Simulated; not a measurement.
# PtBr: one candidate of a structure search, part 2 of 2

The task: take a trial cell of PtBr to zero force and stress.

DFT PBE, scalar-relativistic, plane waves, PAW.

## 5. Spin check on a coarse mesh

The input, input.yaml:

```yaml
crystal:
  lattice:
    - [0.0, 2.7347015872, 2.7347015872]
    - [2.7347015872, 0.0, 2.7347015872]
    - [2.7347015872, 2.7347015872, 0.0]
  atoms:
    - { symbol: Pt, position: [0.0, 0.0, 0.0], spin: 1.0 }
    - { symbol: Br, position: [0.5, 0.5, 0.5] }
basis:
  ecutwfc: 420
kpoints:
  mp_grid: { grid: [6, 6, 6] }
hamiltonian:
  xc: pbe
scf:
  occupations: { method: gaussian, width: 0.1 }
  lower_state_search: "off"
output:
  forces: true
  stress: true
  eigenvalues: true
  populations: true
magnetization:
  spin_polarized: true
```

Launch:

```console
> dft run input.yaml --threads 1 --pin off --max-ram 2048MiB --backend cpu --events-out ev --progress --plain --runs-dir out
```

Log, cut to the lines that bear on the results:

```text
[...]
SCF converged after 19 iterations
Magnetization: 0.0767 μB (12.5384 up, 12.4616 down)
Absolute magnetization: 0.0767 μB (∫|ρ↑−ρ↓|, with the PAW one-centre terms)
Spin contamination: 0.0000 ħ² per cell (⟨S²⟩ above its minimum at these occupations)
Per-site moments (μB) at R_I (Å): [(0.0527115991950318, 1.1280644047200001), (0.016099382003846235, 1.1280644047200001)]
Free energy (F): -15305.001643 eV
[...]
E sigma→0 (E₀):  -15304.993354 eV
Entropy (-TS):   -0.016577 eV (-8.288 meV/atom)
Fermi energy:    12.708061 eV
[...]
--- Forces (eV/Å), atoms counted from 1 ---
  atom   1  Pt    -0.00000000    -0.00000000     0.00000000
  atom   2  Br     0.00000000    -0.00000000    -0.00000000
[...]
--- Stress (GPa, compression-positive) ---
       -0.020171      -0.000000      -0.000000
        0.000000      -0.020171       0.000000
       -0.000000      -0.000000      -0.020171
  P = ⅓ Tr σ = -0.0202 GPa (-0.202 kbar)
--- Band table (eV; the first three rows and the last of 32) ---
  k-point 0 ↑: bands = ["-84.7288", "-39.0336", "-39.0336", "-39.0336", "-4.7949", "8.9786", "8.9786", "8.9786", "9.9922", "9.9922", "10.0213", "10.0213", "10.0213", "11.7158", "22.4653", "23.1477", "23.1477"]
[...]
--- Löwdin populations: 2 sites ---
  site symbol       q [e]    m [muB]
     0     Pt     17.9059     0.0508
     1     Br      6.9524     0.0233
  spilling = 0.005670 (of n_electrons = 25.000000)
```

It took 4 s on 1 thread of Arm Neoverse V1, shared host; peak memory 0.28 GiB.

Per atom:

| atom | moment in the atom's sphere (μB) | Löwdin electrons |
| --- | --- | --- |
| Pt1 | 0.05 | 17.91 |
| Br2 | 0.02 | 6.95 |

The same cell is solved with trial moments on Pt. The largest site moment that stays is 0.05 μB and the cell's total 0.08 μB. The workflow keeps spin only above 0.25 μB on a site, so the next run goes without spin.

## 6. Final relaxation

The end of the coarse run is made exact in the group found at a tolerance of 0.06 Å and reduced to its primitive cell.

The input, input.yaml:

```yaml
crystal:
  lattice:
    - [0.0, 2.7347015872, 2.7347015872]
    - [2.7347015872, 0.0, 2.7347015872]
    - [2.7347015872, 2.7347015872, 0.0]
  atoms:
    - { symbol: Pt, position: [0.0, 0.0, 0.0] }
    - { symbol: Br, position: [0.5, 0.5, 0.5] }
basis:
  ecutwfc: 420
kpoints:
  mp_grid: { grid: [18, 18, 18] }
hamiltonian:
  xc: pbe
scf:
  occupations: { method: gaussian, width: 0.1 }
output:
  forces: true
  stress: true
  eigenvalues: true
  write_density: true
  write_potential: true
  elf: true
  volumetric_format: npy
relax:
  adjacent_minimum: "off"
  f_tol: 0.01
  max_steps: 80
  cell: { stress_tol: 0.05 }
```

Launch:

```console
> dft run input.yaml --threads 1 --pin off --max-ram 2048MiB --backend cpu --events-out ev --progress --plain --runs-dir out
```

Log:

```text
Warning: RAYON_NUM_THREADS=1 ignored (pool sized by the plan → 1); use --threads N
[... 9 set-up lines as earlier in the session ...]
Crystal: 2 atoms, lattice volume = 40.903 Å³
Basis set: ecut = 420 eV, 821 PW (Γ), exchange–correlation on 54×54×54 points (8 copies of the dense FFT grid, shifted against one another)
Bands: 17, of which v1, the nominal top of the filled ones, is band 13 counted from 1 (12 counted from 0)
[... 1 set-up line as earlier in the session ...]
Space group: Fm-3m (ITA 225), of the structure as read, at distance tolerance 3.4e-5 Å
k-points: 195 of 5832
[... 8 set-up lines as earlier in the session ...]
SCF iter   1: F=—  HF=-15305.030289 eV  |F-HF|=—  |Δ(HF+E_count)|=         —  Δρ=1.86e-3  dr2=1.46e-3  ethr=1.77e-3  ⟨swp⟩=6.1  Hψ=16841  notcnv=0
preconditioner: auto → Kerker (q_TF=auto, 2.513 Å⁻¹)  [metal: Δε(μ)=0.012 eV  Ē_g=10.263 eV  σ=0.100 eV  W_gap=0.07  n_scr=14 (ndim 8)  ℏωp=23.9 eV  f_vac=0.000  D(μ)=1.23/eV (n_scr^D=14)]
SCF iter   2: F=—  HF=-15305.032003 eV  |F-HF|=—  |Δ(HF+E_count)|=   1.71e-3  Δρ=1.01e-3  dr2=3.61e-4  ethr=5.83e-6  ⟨swp⟩=3.1  Hψ=7876  notcnv=0
SCF iter   3: F=—  HF=-15305.032098 eV  |F-HF|=—  |Δ(HF+E_count)|=   9.57e-5  Δρ=3.13e-4  dr2=3.62e-5  ethr=1.44e-6  ⟨swp⟩=2.7  Hψ=5155  notcnv=0
SCF iter   4: F=—  HF=-15305.032122 eV  |F-HF|=—  |Δ(HF+E_count)|=   2.42e-5  Δρ=9.54e-5  dr2=5.69e-6  ethr=1.45e-7  ⟨swp⟩=2.7  Hψ=5419  notcnv=0
SCF iter   5: F=—  HF=-15305.032126 eV  |F-HF|=—  |Δ(HF+E_count)|=   3.58e-6  Δρ=3.63e-5  dr2=4.00e-7  ethr=2.28e-8  ⟨swp⟩=2.0  Hψ=4740  notcnv=0
SCF iter   6: F=-15305.032126 eV  HF=-15305.032126 eV  |F-HF|=9.91e-9  |Δ(HF+E_count)|=   2.81e-7  Δρ=6.71e-6  dr2=1.54e-8  ethr=4.00e-10  ⟨swp⟩=10.9  Hψ=24574  notcnv=0
SCF 1 converged in 6 iterations: F = -15305.032126 eV  dr2 = 1.54e-8
relax step   1: F+E_penalty+E_count = -15305.03212637 eV  Δ(F+E_penalty+E_count) = +0.000e0 eV  max|allowed force component| = 4.891e-29 eV/Å  Δτ_max = 0.0000 Å  P = -0.326 GPa  Ω = 40.903 Å³  (6 SCF iters, dr2 threshold 1.00e-7 eV, accepted)
Crystal: 2 atoms, lattice volume = 40.643 Å³
[... 2 set-up lines as earlier in the session ...]
iter 1 solved again at ethr=1.74e-7 eV; its pass at ethr=3.10e-3 eV (dr2=4.36e-5 eV) is discarded
SCF iter   1: F=—  HF=-15305.032264 eV  |F-HF|=—  |Δ(HF+E_count)|=         —  Δρ=2.29e-4  dr2=2.58e-5  ethr=1.74e-7  ⟨swp⟩=3.2  Hψ=20728  notcnv=0
preconditioner: auto → Kerker (q_TF=auto, 2.516 Å⁻¹)  [metal: Δε(μ)=0.014 eV  Ē_g=10.312 eV  σ=0.100 eV  W_gap=0.08  n_scr=14 (ndim 8)  ℏωp=24.0 eV  f_vac=0.000  D(μ)=1.21/eV (n_scr^D=14)]
SCF iter   2: F=—  HF=-15305.032263 eV  |F-HF|=—  |Δ(HF+E_count)|=   9.69e-7  Δρ=1.32e-4  dr2=7.38e-6  ethr=1.03e-7  ⟨swp⟩=1.0  Hψ=3315  notcnv=0
SCF iter   3: F=—  HF=-15305.032262 eV  |F-HF|=—  |Δ(HF+E_count)|=   6.75e-7  Δρ=2.62e-5  dr2=2.46e-7  ethr=2.95e-8  ⟨swp⟩=1.9  Hψ=4392  notcnv=0
SCF iter   4: F=-15305.032262 eV  HF=-15305.032262 eV  |F-HF|=7.07e-9  |Δ(HF+E_count)|=   1.21e-7  Δρ=7.81e-6  dr2=2.47e-8  ethr=8.00e-10  ⟨swp⟩=9.9  Hψ=22741  notcnv=0
SCF 2 converged in 4 iterations: F = -15305.032262 eV  dr2 = 2.47e-8
relax step   2: F+E_penalty+E_count = -15305.03226201 eV  Δ(F+E_penalty+E_count) = -1.356e-4 eV  max|allowed force component| = 1.315e-30 eV/Å  Δτ_max = 0.0000 Å  P = +0.229 GPa  Ω = 40.643 Å³  energy of the carried Pulay correction = +5.331e-5 eV  (4 SCF iters, dr2 threshold 2.00e-7 eV, accepted)
Crystal: 2 atoms, lattice volume = 40.750 Å³
iter 1 solved again at ethr=3.31e-8 eV; its pass at ethr=3.10e-3 eV (dr2=8.27e-6 eV) is discarded
SCF iter   1: F=—  HF=-15305.032315 eV  |F-HF|=—  |Δ(HF+E_count)|=         —  Δρ=9.48e-5  dr2=4.51e-6  ethr=3.31e-8  ⟨swp⟩=3.3  Hψ=20669  notcnv=0
preconditioner: auto → Kerker (q_TF=auto, 2.515 Å⁻¹)  [metal: Δε(μ)=0.013 eV  Ē_g=10.295 eV  σ=0.100 eV  W_gap=0.08  n_scr=14 (ndim 8)  ℏωp=24.0 eV  f_vac=0.000  D(μ)=1.22/eV (n_scr^D=14)]
SCF iter   2: F=—  HF=-15305.032316 eV  |F-HF|=—  |Δ(HF+E_count)|=   1.40e-6  Δρ=5.34e-5  dr2=1.22e-6  ethr=1.80e-8  ⟨swp⟩=1.0  Hψ=3315  notcnv=0
SCF iter   3: F=-15305.032316 eV  HF=-15305.032316 eV  |F-HF|=6.09e-9  |Δ(HF+E_count)|=   1.76e-7  Δρ=1.04e-5  dr2=3.96e-8  ethr=5.24e-10  ⟨swp⟩=7.4  Hψ=22046  notcnv=0
SCF 3 converged in 3 iterations: F = -15305.032316 eV  dr2 = 3.96e-8
relax step   3: F+E_penalty+E_count = -15305.03231574 eV  Δ(F+E_penalty+E_count) = -5.373e-5 eV  max|allowed force component| = 1.551e-29 eV/Å  Δτ_max = 0.0000 Å  P = -0.002 GPa  Ω = 40.750 Å³  energy of the carried Pulay correction = +3.136e-5 eV  (3 SCF iters, dr2 threshold 1.31e-7 eV, accepted)
[... 1 set-up line as earlier in the session ...]
iter 1 solved again at ethr=1.36e-7 eV; its pass at ethr=3.10e-3 eV (dr2=3.41e-5 eV) is discarded
SCF iter   1: F=—  HF=-15305.032283 eV  |F-HF|=—  |Δ(HF+E_count)|=         —  Δρ=1.23e-5  dr2=5.38e-8  ethr=1.36e-7  ⟨swp⟩=4.2  Hψ=27140  notcnv=0
preconditioner: auto → Kerker (q_TF=auto, 2.515 Å⁻¹)  [metal: Δε(μ)=0.013 eV  Ē_g=10.295 eV  σ=0.100 eV  W_gap=0.07  n_scr=14 (ndim 8)  ℏωp=24.0 eV  f_vac=0.000  D(μ)=1.22/eV (n_scr^D=14)]
SCF iter   2: F=—  HF=-15305.032283 eV  |F-HF|=—  |Δ(HF+E_count)|=   2.44e-7  Δρ=7.92e-6  dr2=1.57e-8  ethr=2.15e-10  ⟨swp⟩=2.4  Hψ=5803  notcnv=0
SCF iter   3: F=—  HF=-15305.032283 eV  |F-HF|=—  |Δ(HF+E_count)|=   1.07e-8  Δρ=3.00e-6  dr2=5.66e-9  ethr=6.27e-11  ⟨swp⟩=2.3  Hψ=5203  notcnv=0
SCF iter   4: F=—  HF=-15305.032283 eV  |F-HF|=—  |Δ(HF+E_count)|=  7.46e-10  Δρ=1.11e-6  dr2=7.59e-10  ethr=2.26e-11  ⟨swp⟩=2.1  Hψ=4793  notcnv=0
SCF iter   5: F=—  HF=-15305.032283 eV  |F-HF|=—  |Δ(HF+E_count)|=  1.60e-10  Δρ=2.71e-7  dr2=3.10e-11  ethr=3.04e-12  ⟨swp⟩=2.0  Hψ=4751  notcnv=0
SCF iter   6: F=-15305.032283 eV  HF=-15305.032283 eV  |F-HF|=0.00e0  |Δ(HF+E_count)|=  1.46e-11  Δρ=7.55e-8  dr2=3.12e-12  ethr=1.00e-12  ⟨swp⟩=6.2  Hψ=14928  notcnv=0
SCF 4 converged in 6 iterations: F = -15305.032283 eV  dr2 = 3.12e-12
relax step   4: F+E_penalty+E_count = -15305.03228318 eV  Δ(F+E_penalty+E_count) = +3.256e-5 eV  max|allowed force component| = 1.972e-29 eV/Å  Δτ_max = 0.0000 Å  P = -0.001 GPa  Ω = 40.750 Å³  stress off target by 1.11e-3 GPa  SCF on the basis re-selected at this cell (its energy is not comparable with the rows above)  (6 SCF iters)
basis re-selected at this cell: Δ(F+E_penalty+E_count) = +3.256e-5 eV, ΔP = +0.001 GPa vs the last step (what re-selecting the basis moved, of the pressure what is left beyond the Pulay correction that the steps carried, after the strain that the cell walked since its last selection, with what the two solves' SCF thresholds leave and, on support functions, any second-order correction that the steps lacked; it is no measure of the basis error at this ecutwfc). This SCF's stress stands 1.11e-3 GPa from its target on what of the cell is left free (relax.cell.stress_tol is 5.00e-2 GPa) and its largest allowed force component is 1.97e-29 eV/Å (relax.f_tol is 1.00e-2 eV/Å): within both
SCF converged after 6 iterations
Free energy (F): -15305.032283 eV
Harris-Foulkes:  -15305.032283 eV  (|F-HF|=0.00e0)
Internal energy: -15305.026193 eV  (E = F + TS)
E sigma→0 (E₀):  -15305.029238 eV
Entropy (-TS):   -0.006090 eV (-3.045 meV/atom)
Fermi energy:    12.651439 eV
--- Per-component energies (eV) ---
  E_band       = -270.771412
  E_kinetic    = 771.670528
  E_local      = -2405.199197  (includes V_loc(G=0)·N_el)
  E_nonlocal   = 273.200138
  E_hartree    = 897.485878
  E_xc         = -523.684375
  E_vxc        = -403.287547  (∫ρ·V_xc dr)
  E_paw        = -11702.508924  (= ΣΔE_a)
  E_vpaw       = -302.127225  (= ΣTr[D̂ρ^β])
  E_aug_tail   = 0.000197  (compensation charges beyond the density's cutoff)
  E_ewald      = -2615.990438
  E_smearing   = -0.006090  (= −TS)
  E_closure    = 0.000000  (closes the sum)
  Σ components = -15305.032283   (vs F -15305.032283, Δ=0.00e0)
--- Forces (eV/Å), atoms counted from 1 ---
  atom   1  Pt    -0.00000000     0.00000000     0.00000000
  atom   2  Br     0.00000000    -0.00000000     0.00000000
  max |Σ_I F_I| component: 3.21e-29 eV/Å
--- Stress (GPa, compression-positive) ---
       -0.001106      -0.000000       0.000000
       -0.000000      -0.001106      -0.000000
        0.000000      -0.000000      -0.001106
  P = ⅓ Tr σ = -0.0011 GPa (-0.011 kbar)
--- Band table (eV; the first three rows and the last of 195) ---
  k-point 0: bands = ["-84.6585", "-38.9596", "-38.9596", "-38.9596", "-4.7326", "9.0553", "9.0553", "9.0553", "10.0711", "10.0711", "10.0832", "10.0832", "10.0832", "11.8063", "22.5370", "23.2408", "23.2408"]
  k-point 1: bands = ["-84.6585", "-38.9598", "-38.9596", "-38.9596", "-4.7128", "8.7371", "8.8431", "8.8431", "10.1046", "10.1046", "10.1725", "10.3202", "10.3202", "12.0766", "22.1524", "23.1206", "23.1206"]
  k-point 2: bands = ["-84.6585", "-38.9606", "-38.9597", "-38.9597", "-4.6550", "8.0938", "8.4570", "8.4570", "10.1711", "10.1711", "10.2926", "10.8112", "10.8112", "12.7213", "21.3549", "22.6825", "22.6825"]
  k-point 194: bands = ["-84.6584", "-38.9653", "-38.9645", "-38.9628", "-3.9556", "6.5274", "6.6827", "6.9143", "10.6814", "10.9573", "11.1182", "11.2185", "11.2555", "15.5432", "19.5670", "20.0032", "20.1632"]
--- Relaxed structure (3 steps of the walk, 3 accepted, 1 SCFs on fresh bases) ---
  F+E_penalty+E_count = -15305.03228318 eV   max|allowed force component| = 1.972e-29 eV/Å   (the final SCF, on the basis selected at the relaxed cell)
  cell:  # Å, volume = 40.7498 Å³
    - [7.451981598109801e-34, 2.7312724277879292, 2.7312724277879292]
    - [2.7312724277879292, -2.1750869365423047e-33, 2.7312724277879292]
    - [2.7312724277879292, 2.7312724277879292, -5.190910258512377e-34]
  atoms:
    - { symbol: Pt, position: [1.4085119586005454e-34, -1.995391941350765e-34, -1.7606399482507253e-34] }
    - { symbol: Br, position: [0.49999999999999994, 0.49999999999999994, 0.49999999999999994] }
```

It took 31 s on 1 thread of Arm Neoverse V1, shared host; peak memory 0.41 GiB.

Relaxation path:

| step | energy from step 1 (eV/cell) | largest force component (eV/Å) | pressure (GPa) | volume (Å³) |
| --- | --- | --- | --- | --- |
| 1 | 0.0000 | 0.0000 | -0.33 | 40.90 |
| 2 | -0.0001 | 0.0000 | 0.23 | 40.64 |
| 3 | -0.0002 | 0.0000 | 0.00 | 40.75 |
| 4 | -0.0002 | 0.0000 | 0.00 | 40.75 |

Step 1 is the start. Step 4 repeats the geometry before it on a plane-wave basis chosen anew for that cell, so its energy need not be comparable with the rows above.

Lengths and angles in the start's conventional setting:

|  | before | after | change |
| --- | --- | --- | --- |
| a (Å) | 5.469 | 5.463 | -0.1 % |
| b (Å) | 5.469 | 5.463 | -0.1 % |
| c (Å) | 5.469 | 5.463 | -0.1 % |
| volume (Å³/atom) | 20.45 | 20.37 | -0.4 % |
| shortest distance (Å) | 2.735 | 2.731 | -0.1 % |
| space group (0.01 Å) | Fm-3m | Fm-3m | same |

Forces and stress were held to the start's 48 operations: a distortion of lower symmetry was not tested.

The maps below are laid out on this run's own conventional cell (a, b, c = 5.463, 5.463, 5.463 Å).

Density in a lattice plane of the grid's cell (edges 5.46 and 5.46 Å, at 0.000 of the third edge), which holds Pt and Br.

Values in e/Å³, 12 rows by 12 columns:
```
 7.53  4.52  0.82  0.27  0.58  1.08  0.90  1.08  0.58  0.27  0.82  4.52
 1.35  0.82  0.28  0.14  0.25  0.58  0.80  0.58  0.25  0.14  0.28  0.82
 0.36  0.27  0.14  0.08  0.14  0.27  0.36  0.27  0.14  0.09  0.14  0.27
 0.80  0.58  0.25  0.14  0.28  0.82  1.35  0.82  0.28  0.14  0.25  0.58
 0.90  1.08  0.58  0.27  0.82  4.52  7.53  4.52  0.82  0.27  0.58  1.08
 0.10  0.90  0.80  0.36  1.35  7.53 11.91  7.53  1.35  0.36  0.80  0.90
 0.90  1.08  0.58  0.27  0.82  4.52  7.53  4.52  0.82  0.27  0.58  1.08
 0.80  0.58  0.25  0.14  0.28  0.82  1.35  0.82  0.28  0.14  0.25  0.58
 0.36  0.27  0.14  0.09  0.14  0.27  0.36  0.27  0.14  0.08  0.14  0.27
 1.35  0.82  0.28  0.14  0.25  0.58  0.80  0.58  0.25  0.14  0.28  0.82
 7.53  4.52  0.82  0.27  0.58  1.08  0.90  1.08  0.58  0.27  0.82  4.52
11.91  7.53  1.35  0.36  0.80  0.90  0.10  0.90  0.80  0.36  1.35  7.53
```
Columns run along the first of these edges and rows up along the second, over one cell in 12 and 12 even steps from the bottom left corner. Atoms in the plane (fractional): Pt at (0.00, 0.00), Pt at (0.50, 0.50), Br at (0.00, 0.50), Br at (0.50, 1.00).

ELF in the same plane.

Values, 12 rows by 12 columns:
```
0.63 0.60 0.32 0.25 0.75 0.69 0.30 0.69 0.75 0.25 0.32 0.60
0.33 0.32 0.23 0.14 0.43 0.75 0.83 0.75 0.43 0.14 0.23 0.32
0.29 0.25 0.14 0.07 0.14 0.25 0.29 0.25 0.14 0.06 0.14 0.25
0.83 0.75 0.43 0.14 0.23 0.32 0.33 0.32 0.23 0.14 0.43 0.75
0.30 0.69 0.75 0.25 0.32 0.60 0.63 0.60 0.32 0.25 0.75 0.69
0.02 0.30 0.83 0.29 0.33 0.63 0.66 0.63 0.33 0.29 0.83 0.30
0.30 0.69 0.75 0.25 0.32 0.60 0.63 0.60 0.32 0.25 0.75 0.69
0.83 0.75 0.43 0.14 0.23 0.32 0.33 0.32 0.23 0.14 0.43 0.75
0.29 0.25 0.14 0.06 0.14 0.25 0.29 0.25 0.14 0.07 0.14 0.25
0.33 0.32 0.23 0.14 0.43 0.75 0.83 0.75 0.43 0.14 0.23 0.32
0.63 0.60 0.32 0.25 0.75 0.69 0.30 0.69 0.75 0.25 0.32 0.60
0.66 0.63 0.33 0.29 0.83 0.30 0.02 0.30 0.83 0.29 0.33 0.63
```
Columns run along the first of these edges and rows up along the second, over one cell in 12 and 12 even steps from the bottom left corner. Atoms in the plane (fractional): Pt at (0.00, 0.00), Pt at (0.50, 0.50), Br at (0.00, 0.50), Br at (0.50, 1.00).

Both are smooth fields of the valence electrons: close to the nuclei they are not physical.

Maxima of ELF outside the ion cores: 0.87 in the shell around Br, 0.8 Å from Br.

## 7. The same system, input altered

The input, input.yaml:

```yaml
crystal:
  lattice:
    - [0.0, 2.7312724278, 2.7312724278]
    - [2.7312724278, 0.0, 2.7312724278]
    - [2.7312724278, 2.7312724278, 0.0]
  atoms:
    - { symbol: Pt, position: [0.0, 0.0, 0.0] }
    - { symbol: Br, position: [0.5, 0.5, 0.5] }
basis:
  ecutwfc: 420
kpoints:
  mp_grid: { grid: [18, 18, 18] }
hamiltonian:
  xc: pbe
  hubbard: { sites: [{ species: Pt, l: d, u_eff: -5.0 }] }
scf:
  occupations: { method: gaussian, width: 0.1 }
  max_iter: 60
output:
  forces: true
  eigenvalues: true
  stress: true
```

Launch:

```console
> dft run input.yaml --threads 1 --pin off --max-ram 2048MiB --backend cpu --events-out ev --progress --plain --runs-dir out
```

Log, cut to the lines that bear on the results:

```text
Warning: RAYON_NUM_THREADS=1 ignored (pool sized by the plan → 1); use --threads N
Pt: projections on atomic orbitals take those of the free atom [Kr 4d10 4f14] 5s2 5p6 5d9 6s1, of charge +0.00 (hamiltonian.pseudopotentials.projection_atoms); the dataset's partial waves leave at most 9.1e-5 of an orbital's norm unspanned inside its sphere
Br: projections on atomic orbitals take those of the free atom [Ar 3d10] 4s2 4p5, of charge +0.00 (hamiltonian.pseudopotentials.projection_atoms); the dataset's partial waves leave at most 2.8e-6 of an orbital's norm unspanned inside its sphere
[...]
[... 4 set-up lines as earlier in the session ...]
[...]
Crystal: 2 atoms, lattice volume = 40.750 Å³
[...]
SCF iter   8: F=-15306.981175 eV  HF=-15306.981175 eV  |F-HF|=6.46e-8  |Δ(HF+E_count)|=   7.25e-7  Δρ=1.45e-5  dr2=8.09e-8  ethr=4.00e-10  ⟨swp⟩=7.9  Hψ=16328  notcnv=0
[...]
SCF converged after 8 iterations
Free energy (F): -15306.981175 eV
[...]
E sigma→0 (E₀):  -15306.976557 eV
Entropy (-TS):   -0.009236 eV (-4.618 meV/atom)
Fermi energy:    13.271527 eV
[...]
--- Forces (eV/Å), atoms counted from 1 ---
  atom   1  Pt    -0.00000000     0.00000000     0.00000000
  atom   2  Br     0.00000000    -0.00000000     0.00000000
[...]
--- Stress (GPa, compression-positive) ---
        0.870963       0.000000      -0.000000
        0.000000       0.870963       0.000000
        0.000000      -0.000000       0.870963
  P = ⅓ Tr σ = 0.8710 GPa (8.710 kbar)
--- Band table (eV; the first three rows and the last of 195) ---
  k-point 0: bands = ["-85.4349", "-39.6771", "-39.6771", "-39.6771", "-4.5885", "9.1930", "9.1930", "9.1930", "11.0271", "11.0271", "11.7333", "11.9500", "11.9500", "11.9500", "22.5584", "23.1909", "23.1909"]
[...]
Occupation matrices written to <dir>
```

Run time: 11 s. Hardware: 1 thread of Arm Neoverse V1, shared host; peak memory 0.43 GiB.

## 8. Can this result be trusted?

The run converged and reported no error. Convergence says nothing about whether the input makes sense.

Look at the input: hamiltonian.hubbard.sites is [{species: Pt, l: d, u_eff: -5.0}]. The Hubbard parameter is far from any physical value.

The way back: delete hamiltonian.hubbard.sites.

| run | ending | energy change | pressure (GPa) | gap (eV) | force (eV/Å) | cycles | time |
| --- | --- | --- | --- | --- | --- | --- | --- |
| step 6 | converged | 0 | 0.0 | 0.00 | 0.00 | - | 31 s |
| altered | converged | -974.4 meV/atom (U changed: no physical gain or loss) | 0.9 | 0.00 | 0.00 | 8 | 11 s |

Changing the Hubbard U moves the energy by -974.4 meV/atom, and the pressure goes from 0.0 to 0.9 GPa. The U term adds an energy of its own, so the shift says nothing about which run is better.

## 9. Summary of results

This closing draws on all 2 parts. Changes of volume or cell count from the first structure of part 1.

| quantity | value |
| --- | --- |
| symmetry at the end (tolerance 0.05 Å) | space group Fm-3m (No. 225) |
| conventional cell | a = 5.463 Å, b = 5.463 Å, c = 5.463 Å, α = 90.00°, β = 90.00°, γ = 90.00° |
| volume | 20.37 Å³/atom |
| energy over the elements | +0.58 eV/atom |
| gap on the mesh | none (metal) |

What this shows: The space group Fm-3m (No. 225) is kept, and the volume per atom shrinks by 23.9 % from the first guess. The formation energy is positive, so the separate elements lie lower. No finished test with a distortion of lower symmetry is shown, so the end may be a saddle point. Spin-orbit coupling is left out for Pt. Some metallic runs here have no spin polarisation while others do, so their energies compare only roughly. Other magnetic orders were not searched.
